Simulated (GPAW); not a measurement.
Write an ASE script for GPAW 26.7.0 that does the following.

```
Task                : single point
Functional          : PBEsol
Potentials or basis : PAW data sets generated in the run's folder for this functional
Cutoff              : 800 eV
Basis               : pw
k mesh              : 8 × 8 × 8
Occupations         : fermi-dirac, width 0.05 eV
Spin                : no spin polarisation
Maxiter             : 150
```

Crystal: ZrNbB2.

```
Nb Zr B
1.0
     3.19297    0.00000    0.00000
     0.00000    1.71343    4.59196
     0.00000   -1.71343    4.59196
Nb Zr B
1 1 2
Direct
  0.50302 0.86897 0.85667
  0.99141 0.13659 0.15665
  0.01166 0.45991 0.43862
  0.49463 0.55316 0.54569
```

The cell comes from a database or a generator and needn't be the stable form of this composition.

The cell isn't the ideal one: atoms moved at random, drawn with an rms of 0.05 Å.

The input as run:

run.py

```python
from ase import Atoms
from ase.dft.bandgap import bandgap
from ase.io import write
from ase.units import GPa
from gpaw import GPAW, PW, setup_paths

setup_paths.insert(0, '.')

atoms = Atoms(['Nb', 'Zr', 'B', 'B'],
              cell=[[3.192974, 0.0, 0.0],
                    [0.0, 1.713426, 4.591956],
                    [0.0, -1.713426, 4.591956]],
              scaled_positions=[[0.503019, 0.868971, 0.856672],
                                [-0.00859, 0.136592, 0.156653],
                                [0.011658, 0.459907, 0.43862],
                                [0.494626, 0.553159, 0.545686]],
              pbc=True)

calc = GPAW(mode=PW(800),
            xc='PBEsol',
            kpts={'size': (8, 8, 8), 'gamma': True},
            occupations={'name': 'fermi-dirac', 'width': 0.05},
            nbands=31,
            convergence={'density': 1e-05, 'energy': 1e-05},
            maxiter=150,
            txt='gpaw.txt')
atoms.calc = calc
energy = atoms.get_potential_energy()
forces = atoms.get_forces()
stress = atoms.get_stress()
calc.write('gs.gpw')
write('result.traj', atoms)
print(f'Energy: {energy:.6f} eV')
print('Forces (eV/A):')
print(forces.round(4))
print('Stress (GPa):', (stress / GPa).round(3))
print('Fermi level:', round(calc.get_fermi_level(), 4), 'eV')
print(f'Gap: {bandgap(calc)[0]:.4f} eV, direct: {bandgap(calc, direct=True)[0]:.4f} eV')
```

Potentials or basis: PAW data sets generated in the run's folder for this functional, pw.

The run is started by

```console
$ gpaw-setup -f PBEsol B Nb Zr
$ OMP_NUM_THREADS=1 python run.py
```

Results of the run:

- Pressure: -6.2 GPa
- Largest force: 1.013 eV/Å
- Band gap on the k mesh: none (metal or under the smearing width)

Wall time 7.1 min on 1 thread of Arm Neoverse V2 (shared host), peak memory 0.69 GiB.
